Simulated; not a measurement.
# BeBH (triplet): one geometry, many settings at distance B1–Be2 = 1.426 Å

What do other methods and options give for BeBH (triplet) at this geometry, and how long do they take?

Computed with an electronic-structure code, Gaussian basis. Level: the settings change from run to run.

23 further runs of the same task are left out: 10 for a known fault of the program, 11 that didn't finish, 2 set aside as unsound or not needed.

## 1. The system

The geometry derives from a PBE0/def2-TZVP stationary point (not a proven minimum). One bond is set to the value named and the two fragments are kept rigid.

3 atoms, charge 0, spin multiplicity 3.

Atoms are counted from 1 here; the program's logs count them from 0.

Bond lengths: B1–Be2 1.426 Å, B1–H3 1.189 Å. Angles: Be2–B1–H3 180.0°.

## 2. MRCISD+Q(2,5)/STO-3G

Contents of in.yaml:

```yaml
crystal:
  periodic: [false, false, false]
  atoms:
    - {symbol: B, position_ang: [0.000000, 0.000000, 0.078868]}
    - {symbol: Be, position_ang: [0.000000, 0.000000, -1.347132]}
    - {symbol: H, position_ang: [0.000000, 0.000000, 1.268263]}
basis:
  gaussian: {orbitals: STO-3G}
magnetization: {spin_polarized: false, initial_magnetization: 2}
correlation: {method: fic_mrcisd_q, electrons: outside_noble_gas, active_space: {window: {electrons: 2, orbitals: 5}, states: [{multiplicity: 3, weights: [0.5, 1, 1, 1]}], root: 1}}
scf: {lower_state_search: off}
```

Launch:

```bash
dft run in.yaml --threads 1 --pin off --events-out ev --progress --plain --max-ram 2393MiB
```

Log, cut to the lines that bear on the results:

```text
Functional definition: HF
  name "HF"
  cite "Fock, Z. Phys. 61, 126 (1930) doi:10.1007/BF01340294"
  parent pbe
[...]
168 factors; integrals over basis functions are off by at most 4.0e-8 eV
[...]
mean field -1065.54382322 eV, -39.1580132519 hartree, gradient 9.7e-7 eV, S^2 2.000000; 0 other end points of the search recorded, 0 dependent functions left out
reference -1065.54382322 eV, -39.1580132519 hartree; 6, 4 occupied and 5, 7 virtual orbitals, 168 factors
state -1065.71703018 eV, -39.1643784903 hartree
state -1065.47459948 eV, -39.1554693262 hartree
state -1065.47459948 eV, -39.1554693262 hartree
state -1059.22117547 eV, -38.9256602325 hartree
contracted CI cycle   1: correlation 0.00000000 eV, 0.0000000000 hartree, residual 7.10e0 eV
contracted CI cycle   2: correlation -1.28176153 eV, -0.0471038674 hartree, residual 1.53e0 eV
contracted CI cycle   3: correlation -1.36906820 eV, -0.0503123283 hartree, residual 4.99e-1 eV
contracted CI cycle   4: correlation -1.38141018 eV, -0.0507658878 hartree, residual 1.58e-1 eV
contracted CI cycle   5: correlation -1.38240515 eV, -0.0508024524 hartree, residual 5.56e-2 eV
contracted CI cycle   6: correlation -1.38251510 eV, -0.0508064927 hartree, residual 1.76e-2 eV
contracted CI cycle   7: correlation -1.38252511 eV, -0.0508068608 hartree, residual 5.94e-3 eV
contracted CI cycle   8: correlation -1.38252629 eV, -0.0508069039 hartree, residual 1.98e-3 eV
[...]
contracted CI cycle   7: correlation -0.86550620 eV, -0.0318067663 hartree, residual 1.08e0 eV
contracted CI cycle   8: correlation -0.87914279 eV, -0.0323079015 hartree, residual 1.51e-1 eV
contracted CI cycle   9: correlation -0.88005862 eV, -0.0323415578 hartree, residual 5.30e-2 eV
contracted CI cycle  10: correlation -0.88020425 eV, -0.0323469097 hartree, residual 4.61e-2 eV
contracted CI cycle  11: correlation -0.88000218 eV, -0.0323394837 hartree, residual 1.09e-1 eV
contracted CI cycle  12: correlation -0.88016557 eV, -0.0323454882 hartree, residual 1.68e-2 eV
contracted CI cycle  13: correlation -0.88017518 eV, -0.0323458413 hartree, residual 4.35e-3 eV
contracted CI cycle  14: correlation -0.88017604 eV, -0.0323458727 hartree, residual 4.13e-3 eV
contracted CI cycle  15: correlation -0.88017538 eV, -0.0323458485 hartree, residual 3.04e-3 eV
contracted CI cycle  16: correlation -0.88017561 eV, -0.0323458570 hartree, residual 6.70e-4 eV
contracted CI cycle  17: correlation -0.88017563 eV, -0.0323458577 hartree, residual 2.54e-4 eV
contracted CI cycle  18: correlation -0.88017563 eV, -0.0323458578 hartree, residual 4.24e-4 eV
contracted CI cycle  19: correlation -0.88017563 eV, -0.0323458577 hartree, residual 1.25e-4 eV
contracted CI cycle  20: correlation -0.88017563 eV, -0.0323458577 hartree, residual 3.86e-5 eV
contracted CI cycle  21: correlation -0.88017563 eV, -0.0323458577 hartree, residual 1.60e-5 eV
state -1059.22117547 eV, -38.9256602325 hartree; corrected -1060.60374953 eV, -38.9764688924 hartree
Total energy: -1066.96842613 eV, -39.2103664432 hartree
Checks for a lower state left out: stability, starts, cluster_reference, orbital_swaps, neighbouring_geometries, increment
```

Wall time 0.57 s (1 thread of Arm Neoverse V1, shared host).


## 3. CCSDT on UHF/6-31G*

Contents of in.yaml:

```yaml
crystal:
  periodic: [false, false, false]
  atoms:
    - {symbol: B, position_ang: [0.000000, 0.000000, 0.078868]}
    - {symbol: Be, position_ang: [0.000000, 0.000000, -1.347132]}
    - {symbol: H, position_ang: [0.000000, 0.000000, 1.268263]}
basis:
  gaussian: {orbitals: "6-31G*"}
magnetization: {spin_polarized: true, initial_magnetization: 2}
correlation: {method: ccsdt, electrons: valence}
```

The command is unchanged.

Log, cut to the lines that bear on the results:

```text
Functional definition: HF
  name "HF"
  cite "Fock, Z. Phys. 61, 126 (1930) doi:10.1007/BF01340294"
  parent pbe
[...]
530 factors; integrals over basis functions are off by at most 2.4e-7 eV
[...]
mean field -1080.04991513 eV, -39.6911022969 hartree, gradient 1.1e-6 eV, S^2 2.019994; 13 other end points of the search recorded, 0 dependent functions left out
determinant -1080.04991513 eV, -39.6911022969 hartree, with singles and doubles -1083.00430124 eV, -39.7996739837 hartree
determinant -1080.03910244 eV, -39.6907049378 hartree, with singles and doubles -1082.74772307 eV, -39.7902449102 hartree
determinant -1076.32567702 eV, -39.5542390708 hartree, with singles and doubles -1079.44696484 eV, -39.6689442825 hartree
determinant -1075.21223785 eV, -39.5133209361 hartree, with singles and doubles -1078.13231384 eV, -39.6206317495 hartree
determinant -1080.04991513 eV, -39.6911022969 hartree, with singles and doubles -1083.00495881 eV, -39.7996981491 hartree
determinant -1080.03910244 eV, -39.6907049378 hartree, with singles and doubles -1082.74786276 eV, -39.7902500437 hartree
1 core orbitals not correlated: weight in the atoms' cores, before any rotation towards them, 1.000 or more for the frozen orbitals, at most 0.000 for the correlated occupied ones
reference -1080.04991513 eV, -39.6911022969 hartree; 5, 3 occupied and 26, 28 virtual orbitals, 530 factors
second order -2.36155857 eV of doubles, -0.00000000 eV of singles
cycle   1  -2.75788436 eV  change   -4.0e-1 eV  update   6.1e-2
[...]
cycle  20  -3.08068589 eV  change   -3.9e-7 eV  update   3.7e-7
Total energy: -1083.13060102 eV, -39.8043154152 hartree
```

It took 4 s on 1 thread of Arm Neoverse V1, shared host.

From the report: ⟨S²⟩ of the determinant 2.020 (pure triplet: 2.00); correlation -3.0807 eV; T1 0.031; largest double amplitude 0.07.

## 4. CCSD on ROHF/cc-pVDZ

Contents of in.yaml:

```yaml
crystal:
  periodic: [false, false, false]
  atoms:
    - {symbol: B, position_ang: [0.000000, 0.000000, 0.078868]}
    - {symbol: Be, position_ang: [0.000000, 0.000000, -1.347132]}
    - {symbol: H, position_ang: [0.000000, 0.000000, 1.268263]}
basis:
  gaussian: {orbitals: cc-pVDZ}
magnetization: {spin_polarized: false, initial_magnetization: 2}
correlation: {method: ccsd, electrons: all}
output: {forces: true}
```

Same command.

Log, cut to the lines that bear on the results:

```text
Functional definition: HF
  name "HF"
  cite "Fock, Z. Phys. 61, 126 (1930) doi:10.1007/BF01340294"
  parent pbe
[...]
305 factors; integrals over basis functions are off by at most 1.3e-3 eV
[...]
mean field -1080.09684006 eV, -39.6928267563 hartree, gradient 1.5e-6 eV, S^2 2.000000; 7 other end points of the search recorded, 0 dependent functions left out
[...]
determinant -1080.09684006 eV, -39.6928267563 hartree, with singles and doubles -1082.94641279 eV, -39.7975466226 hartree
determinant -1080.07265715 eV, -39.6919380507 hartree, with singles and doubles -1083.23763957 eV, -39.8082490092 hartree
determinant -1080.09684006 eV, -39.6928267563 hartree, with singles and doubles -1082.94862925 eV, -39.7976280761 hartree
determinant -1080.07265715 eV, -39.6919380507 hartree, with singles and doubles -1083.23361526 eV, -39.8081011185 hartree
reference -1080.07265715 eV, -39.6919380507 hartree; 6, 4 occupied and 27, 29 virtual orbitals, 305 factors
second order -2.50629173 eV of doubles, -0.03404728 eV of singles
cycle   1  -3.16095834 eV  change   -2.3e-7 eV  update   2.5e-6
[...]
cycle   5  -3.16095861 eV  change   -1.3e-7 eV  update   2.5e-7
[...]
Total energy: -1083.23361576 eV, -39.8081011370 hartree
Atom 0 at     0.000000     0.000000     0.078868 Å, force    -0.000000     0.000000     8.672091 eV/Å
Atom 1 at     0.000000     0.000000    -1.347132 Å, force     0.000000     0.000000    -8.965774 eV/Å
Atom 2 at     0.000000     0.000000     1.268263 Å, force    -0.000000     0.000000     0.293683 eV/Å
Dipole moment:    -0.000000     0.000000    -0.717710 e Å
```

Wall time 2 s (1 thread of Arm Neoverse V1, shared host).

From the report: correlation -3.1610 eV; T1 0.021; largest double amplitude 0.05.

## 5. MRCISD+Q(2,7)/STO-3G

in.yaml, as its differences from that of step 4:

```diff
@@ -7,5 +7,5 @@
 basis:
-  gaussian: {orbitals: cc-pVDZ}
+  gaussian: {orbitals: STO-3G}
 magnetization: {spin_polarized: false, initial_magnetization: 2}
-correlation: {method: ccsd, electrons: all}
-output: {forces: true}
+correlation: {method: fic_mrcisd_q, electrons: outside_noble_gas, active_space: {window: {electrons: 2, orbitals: 7}}}
+scf: {lower_state_search: off}
```

Same command.

Log, cut to the lines that bear on the results:

```text
Functional definition: HF
  name "HF"
  cite "Fock, Z. Phys. 61, 126 (1930) doi:10.1007/BF01340294"
  parent pbe
[...]
134 factors; integrals over basis functions are off by at most 8.5e-4 eV
[...]
mean field -1065.54379853 eV, -39.1580123443 hartree, gradient 6.6e-6 eV, S^2 2.000000; 0 other end points of the search recorded, 0 dependent functions left out
reference -1065.54379853 eV, -39.1580123443 hartree; 6, 4 occupied and 5, 7 virtual orbitals, 134 factors
state -1065.78786413 eV, -39.1669815899 hartree
contracted CI cycle   1: correlation 0.00000000 eV, 0.0000000000 hartree, residual 7.06e0 eV
contracted CI cycle   2: correlation -1.22371584 eV, -0.0449707277 hartree, residual 1.73e0 eV
contracted CI cycle   3: correlation -1.32015476 eV, -0.0485147927 hartree, residual 4.43e-1 eV
contracted CI cycle   4: correlation -1.32882451 eV, -0.0488334002 hartree, residual 1.90e-1 eV
contracted CI cycle   5: correlation -1.33037029 eV, -0.0488902065 hartree, residual 6.23e-2 eV
contracted CI cycle   6: correlation -1.33050470 eV, -0.0488951458 hartree, residual 2.00e-2 eV
contracted CI cycle   7: correlation -1.33051828 eV, -0.0488956448 hartree, residual 6.89e-3 eV
contracted CI cycle   8: correlation -1.33051992 eV, -0.0488957052 hartree, residual 1.96e-3 eV
contracted CI cycle   9: correlation -1.33052004 eV, -0.0488957096 hartree, residual 4.35e-4 eV
state -1065.78786413 eV, -39.1669815899 hartree; corrected -1067.18533975 eV, -39.2183378717 hartree
Total energy: -1067.18533975 eV, -39.2183378717 hartree
Checks for a lower state left out: stability, starts, cluster_reference, orbital_swaps, neighbouring_geometries, increment
```

It took 0.45 s on 1 thread of Arm Neoverse V1, shared host.

From the report: 8 determinants; active occupations 0.98, 0.98, 0.02, 0.02, 0.00, 0.00, 0.00.

(Part 1 of 2 ends here.)
